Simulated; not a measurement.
**Ga: response to strain**

Aim: deform Ga (equal xx and yy strain of -2 %) and compute stress, forces and field gradients with LAPW, PAW and all-electron datasets made for the crystal.

Program: an electronic-structure code. Level of theory: DFT PBEsol, scalar-relativistic. These are calculated values, not measurements.

## (1) Starting point

It takes space group C2/c (No. 15, monoclinic). The conventional cell has a = 2.766 Å, b = 8.053 Å, c = 3.332 Å, α = 90.00°, β = 92.02°, γ = 90.00°. Around Ga (site symmetry 2) lie 8 Ga at 2.69 to 2.92 Å.

Coordinates:

```cif
data_structure
_symmetry_space_group_name_H-M 'C2/c'
_symmetry_Int_Tables_number 15
_cell_length_a 2.7660
_cell_length_b 8.0530
_cell_length_c 3.3320
_cell_angle_alpha 90.000
_cell_angle_beta 92.020
_cell_angle_gamma 90.000
_cell_volume 74.17
loop_
_atom_site_label
_atom_site_type_symbol
_atom_site_symmetry_multiplicity
_atom_site_Wyckoff_symbol
_atom_site_fract_x
_atom_site_fract_y
_atom_site_fract_z
_atom_site_occupancy
Ga1 Ga 4 e 0.50000 0.63100 0.25000 1
```

The file gives the conventional cell by its symmetry; the runs use the cell typed in the input.

Atoms are numbered in the order of the input: Ga1, Ga2.

## (2) After the deformation

Space group C2/c before, C2/c after.

## (3) All-electron LAPW

input.yaml reads:

```yaml
crystal:
  lattice:
    - [1.35534, -3.94597, 0.0]
    - [1.35534, 3.94597, 0.0]
    - [-0.115101, 0.0, 3.32993]
  atoms:
    - { symbol: Ga, position: [0.869, 0.131, 0.25] }
    - { symbol: Ga, position: [0.131, 0.869, 0.75] }
kpoints:
  mp_grid: { grid: [14, 14, 11] }
  band_path:
    path:
      - [0.0, 0.0, 0.0]
      - [-0.5, 0.5, 0.0]
      - [-0.5, 0.5, 0.5]
      - [0.0, 0.0, 0.5]
      - [0.0, 0.0, 0.0]
      - [-0.5, 0.0, 0.5]
      - [0.0, 0.0, 0.0]
      - [-0.5, 0.0, 0.0]
    npoints: 5
scf:
  occupations: { method: fermi_dirac, width: 0.03 }
hamiltonian:
  xc: pbesol
  pseudopotentials: { kind: all_electron, lapw: { basis_error: 0.0005 } }
output:
  forces: true
  stress: true
  eigenvalues: true
```

Launch:

```console
$ dft run input.yaml --threads 1 --pin off --max-ram 3072MiB --backend cpu --events-out ev --progress --plain --runs-dir out
```

Standard output, cut to the lines that bear on the results:

```text
LAPW: plane waves up to 8.652 Å⁻¹, error target 5.0e-4 eV per atom; small_component_spin mean_spin; Ga in spheres of 1.328 Å, 21 of its electrons in bands, Dirac shells []
[...]
Pseudopotentials: kind: all_electron
Pseudopotential: Ga, LAPW, valence charge 21, Koelling and Harmon's equation, gaussian nucleus
Functional definition: PBEsol
[...]
Crystal: 2 atoms, lattice volume = 35.618 Å³
Basis set: ecut = 285.2175237535067 eV, 385 PW (Γ), FFT grids on a1+a2, a2, a3, exchange–correlation at level 2
Bands: 26, of which v1, the nominal top of the filled ones, is band 21 counted from 1 (20 counted from 0)
Symmetry: 4 space group operations
Space group: C2/c (ITA 15), of the structure as read, at distance tolerance 3.3e-5 Å
k-points: 582 of 2156
[...]
SCF iter   1: F=—  HF=-105720.154845 eV  |F-HF|=—  |Δ(HF+E_count)|=         —  Δρ=1.34e-2  dr2=3.80e-2  ethr=9.02e-5  ⟨swp⟩=3.0  Hψ=101946  notcnv=0
[...]
SCF iter   7: F=-105720.065547 eV  HF=-105720.065547 eV  |F-HF|=2.63e-9  |Δ(HF+E_count)|=   2.35e-7  Δρ=1.40e-5  dr2=7.05e-8  ethr=6.65e-9  ⟨swp⟩=2.0  Hψ=42535  notcnv=0
[...]
NSCF: frozen V_eff on 36 k-points
SCF converged after 7 iterations
Free energy (F): -105720.065547 eV
[...]
E sigma→0 (E₀):  -105720.064614 eV
Entropy (-TS):   -0.001866 eV (-0.933 meV/atom)
Fermi energy:    12.479650 eV
[...]
--- Forces (eV/Å), atoms counted from 1 ---
  atom   1  Ga     0.00000000     0.17005119     0.00000000
  atom   2  Ga     0.00000000    -0.17005119     0.00000000
[...]
--- Stress (GPa, compression-positive) ---
        0.829255       0.000000       0.150276
        0.000000       1.162522       0.000000
        0.150276       0.000000      -0.356600
  P = ⅓ Tr σ = 0.5451 GPa (5.451 kbar)
--- Band table (eV; the first three rows and the last of 582) ---
  k-point 0: bands = ["-130.9404", "-130.9393", "-81.8563", "-81.8505", "-81.8364", "-81.8332", "-81.8326", "-81.8275", "-2.6938", "-2.6815", "-2.6472", "-2.6267", "-2.3021", "-2.3019", "-2.2718", "-2.2661", "-2.2478", "-2.1041", "0.9280", "10.3755", "11.0304", "13.7793", "17.6746", [...]
[...]
```

Run time: 2 min. Hardware: 1 thread of Arm Neoverse V1, shared host; peak memory 1.4 GiB.

Read from it: pressure 0.55 GPa; no gap; largest force 0.170 eV/Å.

## (4) Frozen-core PAW

input.yaml reads:

```yaml
crystal:
  lattice:
    - [1.35534, -3.94597, 0.0]
    - [1.35534, 3.94597, 0.0]
    - [-0.115101, 0.0, 3.32993]
  atoms:
    - { symbol: Ga, position: [0.869, 0.131, 0.25] }
    - { symbol: Ga, position: [0.131, 0.869, 0.75] }
kpoints:
  mp_grid: { grid: [14, 14, 11] }
scf:
  occupations: { method: fermi_dirac, width: 0.03 }
hamiltonian:
  xc: pbesol
  pseudopotentials: { kind: paw }
output:
  forces: true
  stress: true
  eigenvalues: true
  efg: { contact_densities: true }
  write_density: true
  write_potential: true
  elf: true
  volumetric_format: npy
```

Launch:

```console
$ dft run input.yaml --threads 1 --pin off --max-ram 3072MiB --backend cpu --events-out ev --progress --plain --runs-dir out
```

Standard output, cut to the lines that bear on the results:

```text
[...]
Pseudopotentials: kind: paw
Pseudopotential: Ga, paw, valence charge 13, recommended cutoff 420 eV (normal)
Functional definition: PBEsol
[...]
Crystal: 2 atoms, lattice volume = 35.618 Å³
Basis set: ecut = 420 eV, 689 PW (Γ), exchange–correlation on 60×60×48 points (8 copies of the dense FFT grid, shifted against one another)
Bands: 17, of which v1, the nominal top of the filled ones, is band 13 counted from 1 (12 counted from 0)
Symmetry: 4 space group operations
Space group: C2/c (ITA 15), of the structure as read, at distance tolerance 3.3e-5 Å
k-points: 582 of 2156
[...]
SCF iter   1: F=—  HF=-7486.379227 eV  |F-HF|=—  |Δ(HF+E_count)|=         —  Δρ=2.37e-3  dr2=1.56e-3  ethr=1.77e-3  ⟨swp⟩=5.9  Hψ=47467  notcnv=0
[...]
  atom   1  Ga     0.00000000     0.17089572     0.00000000
  atom   2  Ga     0.00000000    -0.17089572     0.00000000
[...]
--- Stress (GPa, compression-positive) ---
        0.790368       0.000000       0.150026
        0.000000       1.128119       0.000000
        0.150026       0.000000      -0.393956
  P = ⅓ Tr σ = 0.5082 GPa (5.082 kbar)
--- PAW observables at the nuclei: V_zz in 10²¹ V/m², potentials from the cell's mean, atoms counted from 1 ---
  atom   1  Ga V_zz =    +2.932547   η = 0.3176   by run symmetry: allowed
            electrostatic potential = -4133.711401 V   contact ρ = 187068.226625 e/Å³
  atom   2  Ga V_zz =    +2.932547   η = 0.3176   by run symmetry: allowed
            electrostatic potential = -4133.711401 V   contact ρ = 187068.226625 e/Å³
--- Band table (eV; the first three rows and the last of 582) ---
  k-point 0: bands = ["-4.8831", "-4.8712", "-4.8364", "-4.8154", "-4.4921", "-4.4909", "-4.4608", "-4.4560", "-4.4375", "-4.2941", "-1.2527", "8.1938", "8.8479", "11.5966", "15.4925", "20.5596", "20.6254"]
[...]
```

Run time: 26 s. Hardware: 1 thread of Arm Neoverse V1, shared host; peak memory 0.55 GiB.

Result: pressure 0.51 GPa; no gap; largest force 0.171 eV/Å; Vzz Ga1 2.93 (η = 0.32) (10²¹ V/m²).

The fields are shown in the conventional cell of this run's space group, carried over from its grid by interpolation.

Density in a lattice plane of the grid's cell (edges 7.89 and 3.33 Å, at 0.500 of the third edge), which holds Ga.

Ten even steps from '0' (0.06 e/Å³) to '9' (46.06 e/Å³):
```
000000000100000000000000
000000005920000000000000
000000000100000000000000
000000000000000000000000
000000000000000100000000
000000000000002950000000
000000000000000100000000
000000000000000000000000
```
Columns run along the first of these edges and rows up along the second, over one cell in 24 and 8 even steps from the bottom left corner. Atoms in the plane (fractional): Ga at (0.63, 0.25), Ga at (0.37, 0.75).

ELF in the same plane.

Ten even steps from ' ' (0.04) to '@' (0.50):
```
::....::==++++==..  ::++##%%**++++**##%%%%%%##==
--..  ..--++++::..##  ==**%%++----++##@@@@@@##++
::....::==++++==..  ::++##%%**++++**##%%%%%%##==
::--==++**##**++++==++##@@##++==++++**##**++==--
::==##%%%%%%##**++++**%%##++::  ..==++++==::....
--++##@@@@@@##++----++%%**==  ##..::++++--..  ..
::==##%%%%%%##**++++**%%##++::  ..==++++==::....
::--==++**##**++++++++##@@##++++++++**##**++==--
```
Columns run along the first of these edges and rows up along the second, over one cell in 24 and 8 even steps from the bottom left corner. Atoms in the plane (fractional): Ga at (0.63, 0.25), Ga at (0.37, 0.75).

Both are smooth fields of the valence electrons: close to the nuclei they are not physical.

The highest ELF values outside the cores: 0.50 on the Ga–Ga line, 1.3 Å from Ga.

## (5) Datasets made for this crystal

Edit input.yaml of step 4 so:

```diff
@@ -14,3 +14,3 @@
   xc: pbesol
-  pseudopotentials: { kind: paw }
+  pseudopotentials: { kind: all_electron, datasets: crystal }
 output:
@@ -20,5 +20 @@
   efg: { contact_densities: true }
-  write_density: true
-  write_potential: true
-  elf: true
-  volumetric_format: npy
```

Launch:

```console
$ dft run input.yaml --threads 1 --pin off --max-ram 3072MiB --backend cpu --events-out ev --progress --plain --runs-dir out
```

Standard output, cut to the lines that bear on the results:

```text
[...]
Pseudopotentials: kind: all_electron
Pseudopotential: Ga, paw, valence charge 13, recommended cutoff 260 eV (normal), Koelling and Harmon's equation, gaussian nucleus
Functional definition: PBEsol
[...]
Crystal: 2 atoms, lattice volume = 35.618 Å³
Basis set: ecut = 260 eV, 353 PW (Γ), exchange–correlation on 48×48×36 points (8 copies of the dense FFT grid, shifted against one another)
Bands: 17, of which v1, the nominal top of the filled ones, is band 13 counted from 1 (12 counted from 0)
Symmetry: 4 space group operations
Space group: C2/c (ITA 15), of the structure as read, at distance tolerance 3.3e-5 Å
k-points: 582 of 2156
[...]
SCF iter   1: F=—  HF=-105720.064798 eV  |F-HF|=—  |Δ(HF+E_count)|=         —  Δρ=2.22e-2  dr2=1.68e-1  ethr=6.75e-4  ⟨swp⟩=3.5  Hψ=50671  notcnv=0
[...]
--- Forces (eV/Å), atoms counted from 1 ---
  atom   1  Ga     0.00000000     0.16992937     0.00000000
  atom   2  Ga     0.00000000    -0.16992937     0.00000000
[...]
--- Stress (GPa, compression-positive) ---
        0.830075       0.000000       0.150587
        0.000000       1.163794       0.000000
        0.150587       0.000000      -0.355365
  P = ⅓ Tr σ = 0.5462 GPa (5.462 kbar)
--- PAW observables at the nuclei: V_zz in 10²¹ V/m², potentials from the cell's mean, atoms counted from 1 ---
  atom   1  Ga V_zz =    +2.946091   η = 0.3189   by run symmetry: allowed
            electrostatic potential = -4132.082805 V   contact ρ = 187136.230912 e/Å³
  atom   2  Ga V_zz =    +2.946091   η = 0.3189   by run symmetry: allowed
            electrostatic potential = -4132.082805 V   contact ρ = 187136.230912 e/Å³
--- Band table (eV; the first three rows and the last of 582) ---
  k-point 0: bands = ["-2.6936", "-2.6811", "-2.6472", "-2.6270", "-2.3022", "-2.3018", "-2.2721", "-2.2658", "-2.2477", "-2.1039", "0.9280", "10.3754", "11.0304", "13.7794", "17.6746", "22.7497"]
[...]
```

It took 52 s on 1 thread of Arm Neoverse V1, shared host; peak memory 0.94 GiB.

Result: pressure 0.55 GPa; no gap; largest force 0.170 eV/Å; Vzz Ga1 2.95 (η = 0.32) (10²¹ V/m²).

## (6) Stress and forces compared

Stress (GPa, compression positive):

| method | xx | yy | zz | yz | xz | xy |
| --- | --- | --- | --- | --- | --- | --- |
| LAPW | 0.83 | 1.16 | -0.36 | 0.00 | 0.15 | 0.00 |
| PAW | 0.79 | 1.13 | -0.39 | 0.00 | 0.15 | 0.00 |
| crystal datasets | 0.83 | 1.16 | -0.36 | 0.00 | 0.15 | 0.00 |

Forces (eV/Å):

| atom | LAPW x | LAPW y | LAPW z | PAW x | PAW y | PAW z | crystal datasets x | crystal datasets y | crystal datasets z |
| --- | --- | --- | --- | --- | --- | --- | --- | --- | --- |
| Ga1 | 0.000 | 0.170 | 0.000 | 0.000 | 0.171 | 0.000 | 0.000 | 0.170 | 0.000 |
| Ga2 | 0.000 | -0.170 | 0.000 | 0.000 | -0.171 | 0.000 | 0.000 | -0.170 | 0.000 |

| method | pressure (GPa) | largest force (eV/Å) | Vzz Ga1 (10²¹ V/m²) | SCF cycles, all passes |
| --- | --- | --- | --- | --- |
| LAPW | 0.55 | 0.170 | – | 7 |
| PAW | 0.51 | 0.171 | 2.93 | 7 |
| crystal datasets | 0.55 | 0.170 | 2.95 | 8 |

## (7) Outcome

| quantity | value |
| --- | --- |
| pressure | LAPW 0.55, PAW 0.51, crystal datasets 0.55 GPa |
| largest shear or deviatoric stress (LAPW) | 0.90 GPa |

What this shows: The largest part of the stress beyond the pressure is 0.90 GPa in size, in the zz component; the atoms are carried along and not relaxed. No run of the undeformed cell stands beside it, so the pressure holds what the given cell had before the change. PAW: stress within 0.04 GPa of LAPW, forces within 1 meV/Å. Crystal datasets: stress within 0.01 GPa of LAPW, forces within 1 meV/Å.
